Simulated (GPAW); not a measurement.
# NaTiO3 (Pm-3m) in GPAW: reference runs, part 2 of 2

GPAW 26.7.0.

## 3. Single point, PBEsol (atoms moved at random, drawn with an rms of 0.05 Å)

Contents of run.py:

```python
from ase import Atoms
from ase.dft.bandgap import bandgap
from ase.io import write
from ase.units import GPa
from gpaw import GPAW, PW, setup_paths

setup_paths.insert(0, '.')

atoms = Atoms(['Ti', 'Na', 'O', 'O', 'O'],
              cell=[[3.902333, 0.0, 0.0],
                    [0.0, 3.902333, 0.0],
                    [0.0, 0.0, 3.902333]],
              scaled_positions=[[0.497294, 0.503199, 0.511006],
                                [-0.001463, 0.001879, 0.000421],
                                [0.002838, 0.500737, 0.499366],
                                [0.487125, 0.003884, 0.497857],
                                [0.501205, 0.509824, 0.007867]],
              pbc=True)

calc = GPAW(mode=PW(800),
            xc='PBEsol',
            kpts={'size': (7, 7, 7), 'gamma': True},
            occupations={'name': 'fermi-dirac', 'width': 0.05},
            nbands=34,
            convergence={'density': 1e-05, 'energy': 1e-05},
            maxiter=150,
            txt='gpaw.txt')
atoms.calc = calc
energy = atoms.get_potential_energy()
forces = atoms.get_forces()
stress = atoms.get_stress()
calc.write('gs.gpw')
write('result.traj', atoms)
print(f'Energy: {energy:.6f} eV')
print('Forces (eV/A):')
print(forces.round(4))
print('Stress (GPa):', (stress / GPa).round(3))
print('Fermi level:', round(calc.get_fermi_level(), 4), 'eV')
print(f'Gap: {bandgap(calc)[0]:.4f} eV, direct: {bandgap(calc, direct=True)[0]:.4f} eV')
```

Potentials or basis: PAW data sets generated in the run's folder for this functional, pw.

Run with:

```console
gpaw-setup -f PBEsol Na O Ti
OMP_NUM_THREADS=1 python run.py
```

gpaw.txt:

```text
__  _  _
 | _ |_)|_||  |
 |__||  | ||/\| - 26.7.0

Input parameters:
  mode=PW(ecut=800.0),
  convergence={'density': 1e-05, 'energy': 1e-05},
  kpts=MonkhorstPack(size=(7, 7, 7), gamma=True),
  maxiter=150,
  nbands=34,
  occupations=Occupations(name='fermi-dirac', width=0.05),
  xc=XC(name='PBEsol')

Diagonalizing LCAO Hamiltonian
Converting LCAO to pw mode
   .---------.
  /|         |
 * |         |
 | |   Ti    |
 |O|         |
 | .--O------.
 |/    O    /
 *---------Na

Atoms  # Å, Bohr magnetons
|   | symbol |         x |        y |        z |    initial magnetic moments |
|---|--------|-----------|----------|----------|-----------------------------|
| 0 |     Ti |  1.940607 | 1.963650 | 1.994116 | ( 0.0000,  0.0000,  0.0000) |
| 1 |     Na | -0.005709 | 0.007332 | 0.001643 | ( 0.0000,  0.0000,  0.0000) |
| 2 |      O |  0.011075 | 1.954043 | 1.948692 | ( 0.0000,  0.0000,  0.0000) |
| 3 |      O |  1.900924 | 0.015157 | 1.942804 | ( 0.0000,  0.0000,  0.0000) |
| 4 |      O |  1.955869 | 1.989503 | 0.030700 | ( 0.0000,  0.0000,  0.0000) |

Unit cell  # Å
| periodic |        x |        y |        z |  lengths |    angles |
|----------|----------|----------|----------|----------|-----------|
|      yes | 3.902333 | 0.000000 | 0.000000 | 3.902333 | 90.000000 |
|      yes | 0.000000 | 3.902333 | 0.000000 | 3.902333 | 90.000000 |
|      yes | 0.000000 | 0.000000 | 3.902333 | 3.902333 | 90.000000 |

Number of symmetries: 1
Symmetry operations  # r_c * U_cc + t_c -> r_c
|   | kind |            matrix            |
|---|------|------------------------------|
| 0 |  E   |  1, 0, 0,  0, 1, 0,  0, 0, 1 |

BZ-sampling:
  Number of BZ points: 343
  Number of IBZ points: 172

  Monkhorst-Pack size: [7, 7, 7]
  Monkhorst-Pack shift: [0, 0, 0]

K-points  # in reciprocal-cell coordinates
|     |                                coordinates |     weight |
|-----|--------------------------------------------|------------|
|   0 | (  0.00000000,   0.00000000,   0.00000000) | 0.00291545 |
|   1 | (  0.00000000,   0.00000000,   0.14285714) | 0.00583090 |
|   2 | (  0.00000000,   0.00000000,   0.28571429) | 0.00583090 |
|   3 | (  0.00000000,   0.00000000,   0.42857143) | 0.00583090 |
|   4 | (  0.00000000,   0.14285714,  -0.42857143) | 0.00583090 |
|   5 | (  0.00000000,   0.14285714,  -0.28571429) | 0.00583090 |
|   6 | (  0.00000000,   0.14285714,  -0.14285714) | 0.00583090 |
|   7 | (  0.00000000,   0.14285714,   0.00000000) | 0.00583090 |
|   8 | (  0.00000000,   0.14285714,   0.14285714) | 0.00583090 |
|   9 | (  0.00000000,   0.14285714,   0.28571429) | 0.00583090 |
| ... |                                            |            |
| 171 | (  0.42857143,   0.42857143,   0.42857143) | 0.00583090 |

Plane wave coefficients: 3076
Cutoff: 800.0 eV

Spin-components: 1 (collinear spins)
Bands:           34
Projectors:      26
Spin-degeneracy: 2
[... 86 lines left out ...]
    |    d |        |       0.000 |    0.619 |

    Using partial waves for O as LCAO basis

Reference energy: -33707.630978  # eV

eigensolver:
  PPCG
  Converge bands: occupied
  niter=2

density mixing:
  MSR1-Mixer
  Pratt-step length: 0.05
  Maximum mixing coefficient: 0.75
  Old densities: 10
  SVD Regularization: 0.005
  Good broyden scale: 1.0
  Trust region scale: 1.0
  Backstep threshold: 4.0
  History deletion threshold: 6.0
  Fourier metric: weight=20.0, sigma=0.015

occupation numbers:
  Fermi-Dirac:
    width: 0.0500  # eV

poisson solver:
  ecut: 6400.0  # eV

xc functional:
  name: PBEsol with 2 nearest neighbor stencil

convergence criteria:
- Maximum integral of absolute [dens]ity change: 1e-05 electrons / valence electron
- Maximum [total energy] change in last 3 cyles: 1e-05 eV / valence electron
- Maximum integral of absolute [eigenst]ate change: 4e-08 eV^2 / valence electron
maximum number of iterations: 150

SCF iterations
|iter     | |      energy | eigst |  dens |
|---------|-|-------------|-------|-------|
|iter:   1| |  -39.964931 | -0.09 |       |
|iter:   2| |  -38.772043 | -2.03 | -0.93 |
|iter:   3| |  -36.333891 | -1.15 | -1.00 |
|iter:   4| |  -36.193507 | -2.41 | -1.50 |
|iter:   5| |  -36.178605 | -2.84 | -1.69 |
|iter:   6| |  -36.168293 | -3.04 | -1.94 |
|iter:   7| |  -36.155953 | -3.78 | -2.10 |
|iter:   8| |  -36.155981 | -5.49 | -2.89 |
|iter:   9| |  -36.156009c| -5.78 | -3.26 |
|iter:  10| |  -36.156013c| -6.92 | -4.05 |
|iter:  11| |  -36.156008c| -7.31 | -3.90 |
|iter:  12| |  -36.156009c| -8.67c| -4.55 |
|iter:  13| |  -36.156009c| -8.12c| -5.11c|

Converged in 13 steps
Energy contributions relative to reference atoms: (reference = -33707.630978)

Energy contributions:
  Kinetic:          32.124091
  Coulomb:         -39.178831
  Zero:              0.845191
  External:          0.000000
  Xc:              -29.929638
  Entropy:          -0.033643
  Spinorbit:         0.000000
  ----------------------------
  Free energy:     -36.172830
  Extrapolated:    -36.156009

dipole moment: (-7.090717, -14.248530, -13.888739)  # |e|*Ang

Fermi level: 2.471
Eigenvalues  # (at kpt = [0.000, 0.000, 0.000])
| band index |      eig [eV] | occ [0-2] |
|------------|---------------|-----------|
|          0 |       -53.274 |     2.000 |
|        ... |               |           |
|         11 |        -0.134 |     2.000 |
|         12 |        -0.129 |     2.000 |
|         13 |         1.828 |     2.000 |
|         14 |         1.830 |     2.000 |
|         15 |         1.832 |     2.000 |
|         16 |         2.298 |     1.939 |
[... 8 lines left out ...]
|         25 |        14.270 |     0.000 |
|         26 |        14.280 |     0.000 |
|        ... |               |           |
|         33 |        19.531 |     0.000 |

No gap
No difference between direct/indirect transitions

Forces  # eV/Ang
|        x |        y |        z |
|----------|----------|----------|
|  0.02195 | -0.00022 | -0.07479 |  # Ti   0
|  0.01203 |  0.00060 |  0.06314 |  # Na   1
| -0.30078 |  0.02803 |  0.14371 |  # O    2
|  0.20649 |  0.03815 |  0.15995 |  # O    3
|  0.06023 | -0.06646 | -0.29202 |  # O    4

Stress tensor  # eV/Ang^3
|        x |        y |        z |
|----------|----------|----------|
| 0.032765 | 0.000165 | 0.000085 |
| 0.000165 | 0.033445 | 0.000076 |
| 0.000085 | 0.000076 | 0.033284 |

# Writing to gs.gpw (mode='')
```

stdout:

```text
Energy: -36.156009 eV
Forces (eV/A):
[[ 2.190e-02 -2.000e-04 -7.480e-02]
 [ 1.200e-02  6.000e-04  6.310e-02]
 [-3.008e-01  2.800e-02  1.437e-01]
 [ 2.065e-01  3.810e-02  1.599e-01]
 [ 6.020e-02 -6.650e-02 -2.920e-01]]
Stress (GPa): [5.25  5.359 5.333 0.012 0.014 0.026]
Fermi level: 2.4713 eV
Gap: 0.0000 eV, direct: 0.0000 eV
```

Run time: 7.8 min. Hardware: 1 thread of Arm Neoverse V1, shared host; peak memory 0.6 GiB.

Results:

- Free energy: -36.1728 eV
- Pressure: -5.3 GPa
- Largest force: 0.335 eV/Å
- Band gap on the k mesh: none (metal or under the smearing width)

Forces on the atoms (eV/Å):
```
Ti   0.022  0.000 -0.075
Na   0.012  0.001  0.063
O   -0.301  0.028  0.144
O    0.206  0.038  0.160
O    0.060 -0.066 -0.292
```

Stress tensor (GPa, compression positive):
```
-5.25 -0.03 -0.01
-0.03 -5.36 -0.01
-0.01 -0.01 -5.33
```

Caveat: an odd number of electrons without spin polarisation forces a metal; a magnetic or distorted state may lie lower; semilocal functionals often make such compounds metallic where correlation or magnetic order opens a gap, which also shifts bond lengths.

## 4. Equation of state, PBEsol

Contents of run.py:

```python
from ase import Atoms
from ase.eos import EquationOfState
from ase.io import Trajectory
from ase.units import GPa
from gpaw import GPAW, PW, setup_paths

setup_paths.insert(0, '.')

atoms = Atoms(['Ti', 'Na', 'O', 'O', 'O'],
              cell=[[3.902333, 0.0, 0.0],
                    [0.0, 3.902333, 0.0],
                    [0.0, 0.0, 3.902333]],
              scaled_positions=[[0.5, 0.5, 0.5],
                                [0.0, 0.0, 0.0],
                                [0.0, 0.5, 0.5],
                                [0.5, 0.0, 0.5],
                                [0.5, 0.5, 0.0]],
              pbc=True)

traj = Trajectory('eos.traj', 'w')
volumes, energies = [], []
for x in [0.94, 0.96, 0.98, 1.0, 1.02, 1.04, 1.06]:
    a = atoms.copy()
    a.set_cell(atoms.cell * x**(1 / 3), scale_atoms=True)
    calc = GPAW(mode=PW(800),
                xc='PBEsol',
                kpts={'size': (7, 7, 7), 'gamma': True},
                occupations={'name': 'fermi-dirac', 'width': 0.05},
                nbands=34,
                convergence={'density': 1e-05, 'energy': 1e-05},
                maxiter=150,
                txt=f'eos-{x:.2f}.txt')
    a.calc = calc
    energies.append(a.get_potential_energy(force_consistent=True))
    volumes.append(a.get_volume())
    p = -a.get_stress()[:3].mean() / GPa
    calc.write(f'eos-{x:.2f}.gpw')
    traj.write(a)
    print(f'{x:.2f} {volumes[-1]:10.4f} A^3 {energies[-1]:14.6f} eV {p:9.3f} GPa', flush=True)

v0, e0, B = EquationOfState(volumes, energies, eos='birchmurnaghan').fit()
print(f'V0 = {v0:.4f} A^3, E0 = {e0:.6f} eV, B0 = {B / GPa:.2f} GPa')
```

Run with:

```console
gpaw-setup -f PBEsol Na O Ti
OMP_NUM_THREADS=1 python run.py
```

Run time: 5.2 min. Hardware: 1 thread of Arm Neoverse V1, shared host; peak memory 0.39 GiB.

Results (log left out):

- Equilibrium volume: 11.49 Å³/atom
- Bulk modulus: 161 GPa
- Pressure derivative of the bulk modulus: 4.4

Energy against volume, from the lowest point:
```
volume (Å³/atom)  energy (meV/atom)
          11.172               4.38
          11.410               0.00
          11.647               0.73
          11.885               6.11
          12.123              15.61
          12.361              28.79
          12.598              45.29
```

## 5. The runs side by side

```csv
task,cell,gap on the mesh (eV),pressure (GPa)
single point,as given,none,-5.3
single point,"atoms moved at random, drawn with an rms of 0.05 Å",none,-5.3
equation of state,as given,-,-
```

Alike in all rows: level PBEsol; potentials or basis PAW data sets generated in the run's folder for this functional, pw; no spin polarisation; k mesh 7 × 7 × 7; cutoff (eV) 800; smearing fermi-dirac 0.05 eV.

Caveats: an odd number of electrons without spin polarisation forces a metal (some runs); a magnetic or distorted state may lie lower (some runs); semilocal functionals often make such compounds metallic where correlation or magnetic order opens a gap, which also shifts bond lengths (some runs).

Absolute energies hang on the potentials; compare differences alone.
